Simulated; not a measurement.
**ZrGa3: stress in a strained cell**

ZrGa3 is deformed so: equal xx and yy strain of +2 %. What stress and forces result, by LAPW, PAW and all-electron datasets made for the crystal?

Method: DFT LDA, scalar-relativistic.

## Step 1: Starting point

The structure is tetragonal, space group I4/mmm (No. 139). The conventional cell has a = 3.971 Å, b = 3.971 Å, c = 8.729 Å, α = 90.00°, β = 90.00°, γ = 90.00°. Zr (site symmetry 4/mmm) is surrounded by 12 Ga at 2.81 to 2.95 Å. Ga (site symmetry 4/mmm) is surrounded by 4 Zr at 2.81 Å and 8 Ga at 2.95 Å. Ga (site symmetry -4m2) is surrounded by 8 Ga at 2.81 to 2.95 Å and 4 Zr at 2.95 Å.

Coordinates:

```xyz
4
Lattice="-1.9855 1.9855 4.3645 1.9855 -1.9855 4.3645 1.9855 1.9855 -4.3645" Properties=species:S:1:pos:R:3 pbc="T T T"
Zr    0.0000    0.0000    0.0000
Ga    0.0000    0.0000    4.3645
Ga    0.0000    1.9855    2.1822
Ga    1.9855    0.0000    2.1822
```

Atoms are numbered in the order of the input: Zr1, Ga2, Ga3, Ga4.

## Step 2: The deformed structure

Space group I4/mmm before, I4/mmm after.

## Step 3: Full-potential LAPW

input.yaml reads:

```yaml
crystal:
  lattice:
    - [-2.02521, 2.02521, 4.3645]
    - [2.02521, -2.02521, 4.3645]
    - [2.02521, 2.02521, -4.3645]
  atoms:
    - { symbol: Zr, position: [0.0, 0.0, 0.0] }
    - { symbol: Ga, position: [0.5, 0.5, 0.0] }
    - { symbol: Ga, position: [0.75, 0.25, 0.5] }
    - { symbol: Ga, position: [0.25, 0.75, 0.5] }
kpoints:
  mp_grid: { grid: [12, 12, 12] }
  band_path:
    path:
      - [0.0, 0.0, 0.0]
      - [0.0, 0.0, 0.5]
      - [0.25, 0.25, 0.25]
      - [0.0, 0.5, 0.0]
      - [0.0, 0.0, 0.0]
      - [0.5, 0.5, -0.5]
      - [0.3038283589, 0.6961716411, -0.3038283589]
      - [-0.3038283589, 0.3038283589, 0.3038283589]
      - [0.0, 0.0, 0.0]
    npoints: 5
scf:
  occupations: { method: fermi_dirac, width: 0.03 }
hamiltonian:
  xc: lda
  pseudopotentials: { kind: all_electron, lapw: { basis_error: 0.001 } }
output:
  forces: true
  stress: true
  eigenvalues: true
```

The run is started by

```bash
dft run input.yaml --threads 1 --pin off --max-ram 4096MiB --backend cpu --events-out ev --progress --plain --runs-dir out
```

Standard output (excerpt; [...] marks lines left out):

```text
LAPW: plane waves up to 7.573 Å⁻¹, error target 1.0e-3 eV per atom; small_component_spin mean_spin; Ga in spheres of 1.432 Å, 21 of its electrons in bands, Dirac shells []; Zr in spheres of 1.432 Å, 28 of its electrons in bands, Dirac shells []
[...]
Pseudopotentials: kind: all_electron
Pseudopotential: Zr, LAPW, valence charge 28, Koelling and Harmon's equation, gaussian nucleus
Pseudopotential: Ga, LAPW, valence charge 21, Koelling and Harmon's equation, gaussian nucleus
Functional definition: SPW92
[...]
Crystal: 4 atoms, lattice volume = 71.604 Å³
Basis set: ecut = 218.48142015767706 eV, 551 PW (Γ), FFT grids on a1+a3, a2+a3, a3, exchange–correlation at level 2
Bands: 55, of which v1, the nominal top of the filled ones, is band 46 counted from 1 (45 counted from 0)
Symmetry: 16 space group operations
Space group: I4/mmm (ITA 139), of the structure as read, at distance tolerance 4.2e-5 Å
k-points: 163 of 1728
[...]
SCF iter   1: F=—  HF=-256294.834853 eV  |F-HF|=—  |Δ(HF+E_count)|=         —  Δρ=1.51e-2  dr2=2.07e-1  ethr=2.27e-4  ⟨swp⟩=2.8  Hψ=55992  notcnv=0
[...]
the basis was enlarged: its passes take 207.8 KiB over the memory plan, 1 of 1 planned eigensolver slots
[...]
SCF iter  11: F=-256294.484380 eV  HF=-256294.484380 eV  |F-HF|=2.71e-8  |Δ(HF+E_count)|=   6.46e-8  Δρ=6.61e-6  dr2=5.50e-8  ethr=4.39e-10  ⟨swp⟩=2.0  Hψ=26245  notcnv=0
[...]
NSCF: frozen V_eff on 41 k-points
SCF converged after 11 iterations
Free energy (F): -256294.484380 eV
[...]
E sigma→0 (E₀):  -256294.482227 eV
Entropy (-TS):   -0.004305 eV (-1.076 meV/atom)
Fermi energy:    14.143761 eV
[...]
--- Forces (eV/Å), atoms counted from 1 ---
  atom   1  Zr    -0.00000000     0.00000000     0.00000000
  atom   2  Ga     0.00000000    -0.00000000    -0.00000000
  atom   3  Ga     0.00000000    -0.00000000     0.00000000
  atom   4  Ga    -0.00000000     0.00000000    -0.00000000
[...]
--- Stress (GPa, compression-positive) ---
      -12.131747       0.000000       0.000000
        0.000000     -12.131747      -0.000000
        0.000000      -0.000000      -1.207173
  P = ⅓ Tr σ = -8.4902 GPa (-84.902 kbar)
--- Band table (eV; the first three rows and the last of 163) ---
[...]
```

Wall time 80 s (1 thread of Intel Xeon 6975P-C (Granite Rapids), shared host); peak memory 1.2 GiB.

Read from it: pressure -8.49 GPa; no gap.

## Step 4: PAW on the default files

input.yaml reads:

```yaml
crystal:
  lattice:
    - [-2.02521, 2.02521, 4.3645]
    - [2.02521, -2.02521, 4.3645]
    - [2.02521, 2.02521, -4.3645]
  atoms:
    - { symbol: Zr, position: [0.0, 0.0, 0.0] }
    - { symbol: Ga, position: [0.5, 0.5, 0.0] }
    - { symbol: Ga, position: [0.75, 0.25, 0.5] }
    - { symbol: Ga, position: [0.25, 0.75, 0.5] }
kpoints:
  mp_grid: { grid: [12, 12, 12] }
scf:
  occupations: { method: fermi_dirac, width: 0.03 }
hamiltonian:
  xc: lda
  pseudopotentials: { kind: paw }
output:
  forces: true
  stress: true
  eigenvalues: true
  efg: { contact_densities: true }
```

The run is started by

```bash
dft run input.yaml --threads 1 --pin off --max-ram 4096MiB --backend cpu --events-out ev --progress --plain --runs-dir out
```

Standard output (excerpt; [...] marks lines left out):

```text
Zr: output.efg is read without spin–orbit coupling, which moves field gradients at and beside such atoms by some per cent and up to a factor of two; PAW files take it under magnetization.noncollinear and magnetization.spin_orbit
[...]
Pseudopotentials: kind: paw
Pseudopotential: Zr, paw, valence charge 12, recommended cutoff 420 eV (normal)
Pseudopotential: Ga, paw, valence charge 13, recommended cutoff 420 eV (normal)
Functional definition: SPW92
[...]
Crystal: 4 atoms, lattice volume = 71.604 Å³
Basis set: ecut = 420 eV, 1387 PW (Γ)
Bands: 31, of which v1, the nominal top of the filled ones, is band 26 counted from 1 (25 counted from 0)
Symmetry: 16 space group operations
Space group: I4/mmm (ITA 139), of the structure as read, at distance tolerance 4.2e-5 Å
k-points: 163 of 1728
[...]
--- Stress (GPa, compression-positive) ---
      -12.171045       0.000000       0.000000
        0.000000     -12.171045       0.000000
        0.000000      -0.000000      -1.242502
  P = ⅓ Tr σ = -8.5282 GPa (-85.282 kbar)
--- PAW observables at the nuclei: V_zz in 10²¹ V/m², potentials from the cell's mean, atoms counted from 1 ---
  atom   1  Zr V_zz =    -5.468299   η = 0.0000   by run symmetry: allowed
            electrostatic potential = -5926.953272 V   contact ρ = 488365.702740 e/Å³
  atom   2  Ga V_zz =    +9.380485   η = 0.0000   by run symmetry: allowed
            electrostatic potential = -4135.986152 V   contact ρ = 186488.368613 e/Å³
  atom   3  Ga V_zz =    -4.839236   η = 0.0000   by run symmetry: allowed
            electrostatic potential = -4136.028497 V   contact ρ = 186476.318671 e/Å³
  atom   4  Ga V_zz =    -4.839236   η = 0.0000   by run symmetry: allowed
            electrostatic potential = -4136.028497 V   contact ρ = 186476.318671 e/Å³
--- Band table (eV; the first three rows and the last of 163) ---
[...]
```

Run time: 12 s. Hardware: 1 thread of Intel Xeon 6975P-C (Granite Rapids), shared host; peak memory 0.64 GiB.

This run gives: pressure -8.53 GPa; no gap; Vzz Zr1 -5.47 (η = 0.00), Ga2 9.38 (η = 0.00), Ga3 -4.84 (η = 0.00) (10²¹ V/m²).

## Step 5: All-electron PAW on datasets made for the crystal

input.yaml, as its differences from that of step 4:

```diff
@@ -16,3 +16,3 @@
   xc: lda
-  pseudopotentials: { kind: paw }
+  pseudopotentials: { kind: all_electron, datasets: crystal }
 output:
```

The run is started by

```bash
dft run input.yaml --threads 1 --pin off --max-ram 4096MiB --backend cpu --events-out ev --progress --plain --runs-dir out
```

Standard output (excerpt; [...] marks lines left out):

```text
[...]
Zr: output.efg is read without spin–orbit coupling, which moves field gradients at and beside such atoms by some per cent and up to a factor of two; PAW files take it under magnetization.noncollinear and magnetization.spin_orbit
[...]
Pseudopotentials: kind: all_electron
Pseudopotential: Zr, paw, valence charge 12, recommended cutoff 240 eV (normal), Koelling and Harmon's equation, gaussian nucleus
Pseudopotential: Ga, paw, valence charge 13, recommended cutoff 240 eV (normal), Koelling and Harmon's equation, gaussian nucleus
Functional definition: SPW92
[...]
Crystal: 4 atoms, lattice volume = 71.604 Å³
Basis set: ecut = 240 eV, 599 PW (Γ)
Bands: 31, of which v1, the nominal top of the filled ones, is band 26 counted from 1 (25 counted from 0)
Symmetry: 16 space group operations
Space group: I4/mmm (ITA 139), of the structure as read, at distance tolerance 4.2e-5 Å
[...]
--- Stress (GPa, compression-positive) ---
      -12.132120       0.000000       0.000000
        0.000000     -12.132120      -0.000000
        0.000000      -0.000000      -1.207351
  P = ⅓ Tr σ = -8.4905 GPa (-84.905 kbar)
--- PAW observables at the nuclei: V_zz in 10²¹ V/m², potentials from the cell's mean, atoms counted from 1 ---
  atom   1  Zr V_zz =    -5.524753   η = 0.0000   by run symmetry: allowed
            electrostatic potential = -5922.892017 V   contact ρ = 488422.544632 e/Å³
  atom   2  Ga V_zz =    +9.345979   η = 0.0000   by run symmetry: allowed
            electrostatic potential = -4132.560980 V   contact ρ = 186554.968289 e/Å³
  atom   3  Ga V_zz =    -4.858334   η = 0.0000   by run symmetry: allowed
            electrostatic potential = -4132.613414 V   contact ρ = 186542.914830 e/Å³
  atom   4  Ga V_zz =    -4.858334   η = -0.0000   by run symmetry: allowed
            electrostatic potential = -4132.613414 V   contact ρ = 186542.914830 e/Å³
--- Band table (eV; the first three rows and the last of 163) ---
[...]
```

It took 35 s on 1 thread of Intel Xeon 6975P-C (Granite Rapids), shared host; peak memory 1.1 GiB.

Read from it: pressure -8.49 GPa; no gap; Vzz Zr1 -5.52 (η = 0.00), Ga2 9.35 (η = 0.00), Ga3 -4.86 (η = 0.00) (10²¹ V/m²).

## Step 6: Side by side

Stress (GPa, compression positive):

| method | xx | yy | zz | yz | xz | xy |
| --- | --- | --- | --- | --- | --- | --- |
| LAPW | -12.13 | -12.13 | -1.21 | 0.00 | 0.00 | 0.00 |
| PAW | -12.17 | -12.17 | -1.24 | 0.00 | 0.00 | 0.00 |
| crystal datasets | -12.13 | -12.13 | -1.21 | 0.00 | 0.00 | 0.00 |

```
          method  pressure (GPa)  Vzz Zr1 (10²¹ V/m²)  Vzz Ga2 (10²¹ V/m²)  Vzz Ga3 (10²¹ V/m²)  SCF cycles, all passes
            LAPW           -8.49                    –                    –                    –                      11
             PAW           -8.53                -5.47                 9.38                -4.84                       8
crystal datasets           -8.49                -5.52                 9.35                -4.86                      10
```

## Step 7: What came out

| quantity | value |
| --- | --- |
| pressure | LAPW -8.49, PAW -8.53, crystal datasets -8.49 GPa |
| largest shear or deviatoric stress (LAPW) | 7.28 GPa |

The largest part of the stress beyond the pressure is 7.28 GPa in size, in the zz component; the atoms are carried along and not relaxed. No run of the undeformed cell stands beside it, so the pressure holds what the given cell had before the change. PAW: stress within 0.04 GPa of LAPW. Crystal datasets: stress within 0.01 GPa of LAPW.
